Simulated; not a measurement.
# AlGaHS (doublet): from a generated start to a stationary point

Where does this start of AlGaHS (doublet) end when it is relaxed?

Method: UKS PBE0/def2-TZVP; program: unnamed code, Gaussian basis.

## (1) Where the work starts

4 atoms, charge 0, spin multiplicity 2.

Atoms are counted from 1 here; the program's logs count them from 0.

Bond lengths: Al1–S3 2.363 Å, Ga2–S3 2.523 Å, S3–H4 1.339 Å. Angles: Al1–S3–Ga2 74.4°, Al1–S3–H4 143.0°, Ga2–S3–H4 142.6°.

Coordinates:

```
Al   -0.6013   -1.9034   -0.0222
Ga   -0.4531    1.0497    0.0119
S     1.4052   -0.6563   -0.0069
H     2.7391   -0.7770   -0.0077
```

The start was built by rule and, where that kept it together, relaxed with GFN2-xTB. Sticks and bond lists go by distance. No spin-orbit coupling is included. 

## (2) Relaxation

Contents of in.yaml:

```yaml
crystal:
  periodic: [false, false, false]
  atoms:
    - {symbol: Al, position_ang: [-0.601301, -1.903430, -0.022160]}
    - {symbol: Ga, position_ang: [-0.453148, 1.049653, 0.011873]}
    - {symbol: S, position_ang: [1.405207, -0.656301, -0.006927]}
    - {symbol: H, position_ang: [2.739117, -0.777032, -0.007726]}
basis:
  gaussian: {orbitals: def2-TZVP}
magnetization: {spin_polarized: true, initial_magnetization: 1}
hamiltonian: {xc: pbe0}
relax: {f_tol: 0.004, max_steps: 80}
```

Command:

```sh
$ dft run in.yaml --threads 1 --pin off --events-out ev --progress --plain --max-ram 2176MiB
```

Log:

```text
Functional definition: PBE0
  name "PBE0"
  cite "Adamo & Barone, J. Chem. Phys. 110, 6158 (1999) doi:10.1063/1.478522"
  cite "Perdew, Burke & Ernzerhof, Phys. Rev. Lett. 77, 3865 (1996) doi:10.1103/PhysRevLett.77.3865"
  parent pbe
  parameter a = 0.25
  parameter kappa = 0.804
  parameter beta = 0.06672455060314922
  exchange = (1 - a)*pbe_x(kappa = kappa, mu = beta*pi^2/3) + a*exact_x
  correlation = pbe_c(beta = beta)
1007 factors; their error is unknown
mean field evaluation 1: about -69811.2975 eV, gradient 1.8e1 eV
mean field evaluation 2: about -69807.7819 eV, gradient 3.1e1 eV
mean field evaluation 4: about -69813.0449 eV, gradient 1.6e0 eV
mean field evaluation 8: about -69813.0634 eV, gradient 9.6e-2 eV
mean field evaluation 16: about -69813.2888 eV, gradient 4.2e-4 eV
mean field -69813.28881601 eV, -2565.5910428417 hartree, gradient 6.0e-5 eV, S^2 0.766018; 2 other end points of the search recorded, 0 dependent functions left out
the calculation of the forces begins
reference -69813.28884223 eV, -2565.5910438051 hartree; 31, 30 occupied and 97, 98 virtual orbitals, 1007 factors
relax step   1: F+E_penalty+E_count = -69813.28881601 eV  Δ(F+E_penalty+E_count) = +0.000e0 eV  max|allowed force component| = 6.323e-1 eV/Å  Δτ_max = 0.0000 Å  (50 SCF iters, accepted)
these checks for a lower state are left out or cut short: starts, cluster_reference, orbital_swaps, neighbouring_geometries, increment
1007 factors; their error is unknown
mean field evaluation 32: about -69813.3120 eV, gradient 5.3e-4 eV
mean field -69813.31203707 eV, -2565.5918961998 hartree, gradient 1.2e-5 eV, S^2 0.765884; 0 other end points of the search recorded, 0 dependent functions left out
the calculation of the forces begins
reference -69813.31206357 eV, -2565.5918971735 hartree; 31, 30 occupied and 97, 98 virtual orbitals, 1007 factors
relax step   2: F+E_penalty+E_count = -69813.31203707 eV  Δ(F+E_penalty+E_count) = -2.322e-2 eV  max|allowed force component| = 1.811e-1 eV/Å  Δτ_max = 0.0625 Å  (40 SCF iters, accepted)
these checks for a lower state are left out or cut short: starts, cluster_reference, orbital_swaps, neighbouring_geometries, increment
1007 factors; their error is unknown
mean field -69813.31501995 eV, -2565.5920058188 hartree, gradient 1.3e-5 eV, S^2 0.765824; 0 other end points of the search recorded, 0 dependent functions left out
the calculation of the forces begins
reference -69813.31504648 eV, -2565.5920067937 hartree; 31, 30 occupied and 97, 98 virtual orbitals, 1007 factors
relax step   3: F+E_penalty+E_count = -69813.31501995 eV  Δ(F+E_penalty+E_count) = -2.983e-3 eV  max|allowed force component| = 9.195e-2 eV/Å  Δτ_max = 0.0485 Å  (41 SCF iters, accepted)
these checks for a lower state are left out or cut short: starts, cluster_reference, orbital_swaps, neighbouring_geometries, increment
1007 factors; their error is unknown
mean field -69813.31547800 eV, -2565.5920226518 hartree, gradient 2.6e-5 eV, S^2 0.765996; 0 other end points of the search recorded, 0 dependent functions left out
the calculation of the forces begins
reference -69813.31550450 eV, -2565.5920236254 hartree; 31, 30 occupied and 97, 98 virtual orbitals, 1007 factors
relax step   4: F+E_penalty+E_count = -69813.31547800 eV  Δ(F+E_penalty+E_count) = -4.581e-4 eV  max|allowed force component| = 4.626e-2 eV/Å  Δτ_max = 0.0080 Å  (41 SCF iters, accepted)
these checks for a lower state are left out or cut short: starts, cluster_reference, orbital_swaps, neighbouring_geometries, increment
1007 factors; their error is unknown
mean field -69813.31559432 eV, -2565.5920269263 hartree, gradient 2.7e-5 eV, S^2 0.766060; 0 other end points of the search recorded, 0 dependent functions left out
the calculation of the forces begins
reference -69813.31562080 eV, -2565.5920278995 hartree; 31, 30 occupied and 97, 98 virtual orbitals, 1007 factors
relax step   5: F+E_penalty+E_count = -69813.31559432 eV  Δ(F+E_penalty+E_count) = -1.163e-4 eV  max|allowed force component| = 4.044e-2 eV/Å  Δτ_max = 0.0092 Å  (39 SCF iters, accepted)
these checks for a lower state are left out or cut short: starts, cluster_reference, orbital_swaps, neighbouring_geometries, increment
1007 factors; their error is unknown
mean field evaluation 64: about -69813.3156 eV, gradient 4.7e-5 eV
mean field -69813.31563191 eV, -2565.5920283079 hartree, gradient 2.7e-5 eV, S^2 0.766060; 0 other end points of the search recorded, 0 dependent functions left out
the calculation of the forces begins
reference -69813.31565840 eV, -2565.5920292813 hartree; 31, 30 occupied and 97, 98 virtual orbitals, 1007 factors
relax step   6: F+E_penalty+E_count = -69813.31563191 eV  Δ(F+E_penalty+E_count) = -3.759e-5 eV  max|allowed force component| = 1.245e-3 eV/Å  Δτ_max = 0.0016 Å  (32 SCF iters, accepted)
1007 factors; their error is unknown
mean field evaluation 96: about -69813.3156 eV, gradient 2.7e-5 eV
mean field -69813.31563191 eV, -2565.5920283079 hartree, gradient 2.7e-5 eV, S^2 0.766060; 2 other end points of the search recorded, 0 dependent functions left out
the calculation of the forces begins
reference -69813.31565840 eV, -2565.5920292813 hartree; 31, 30 occupied and 97, 98 virtual orbitals, 1007 factors
Total energy: -69813.31565840 eV, -2565.5920292813 hartree
Atom 0 at    -0.511010    -1.919451    -0.022304 Å, force     0.000935    -0.000236    -0.000002 eV/Å
Atom 1 at    -0.489486     1.081522     0.012224 Å, force    -0.000280     0.001075     0.000012 eV/Å
Atom 2 at     1.388186    -0.558578    -0.005811 Å, force    -0.001245    -0.000565    -0.000007 eV/Å
Atom 3 at     2.702185    -0.890603    -0.009049 Å, force     0.000589    -0.000274    -0.000003 eV/Å
Dipole moment:     0.075222     0.132601     0.001559 e Å
```

It took 56 s on 1 thread of Arm Neoverse V2, shared host; peak memory 0.37 GiB.

Along the way:

| step | energy from step 1 (eV) | largest force component (eV/Å) |
| --- | --- | --- |
| 1 | 0.0000 | 0.6323 |
| 2 | -0.0232 | 0.1811 |
| 3 | -0.0262 | 0.0920 |
| 4 | -0.0267 | 0.0463 |
| 5 | -0.0268 | 0.0404 |
| 6 | -0.0268 | 0.0012 |

Distances of close pairs at the start and the end, largest changes first:

| bond | before (Å) | after (Å) | change (Å) |
| --- | --- | --- | --- |
| Ga2–S3 | 2.523 | 2.493 | -0.030 |
| Al1–S3 | 2.363 | 2.336 | -0.026 |
| S3–H4 | 1.339 | 1.355 | +0.016 |

Mulliken charges at the end point, from the report:

| atom | value (e) |
| --- | --- |
| Al1 | 0.09 |
| Ga2 | 0.19 |
| S3 | -0.43 |
| H4 | 0.16 |

At the end: Bond lengths: Al1–S3 2.336 Å, Ga2–S3 2.493 Å, S3–H4 1.355 Å. Angles: Al1–S3–Ga2 76.8°, Al1–S3–H4 130.2°, Ga2–S3–H4 153.0°.

## (3) Outcome

| quantity | value |
| --- | --- |
| steps | 6 |
| energy gained | 0.027 eV |
| shift from the start (rms) | 0.093 Å |
| total energy | -69813.3157 eV |
| dipole moment | 0.73 D |
| ⟨S²⟩ | 0.766 |

**Reading.** The bonds of the start are those of the end. Ga2–S3 went from 2.523 to 2.493 Å. No vibrations were run, so this is a stationary point, not a proven minimum, and this spin need not be the ground state's.
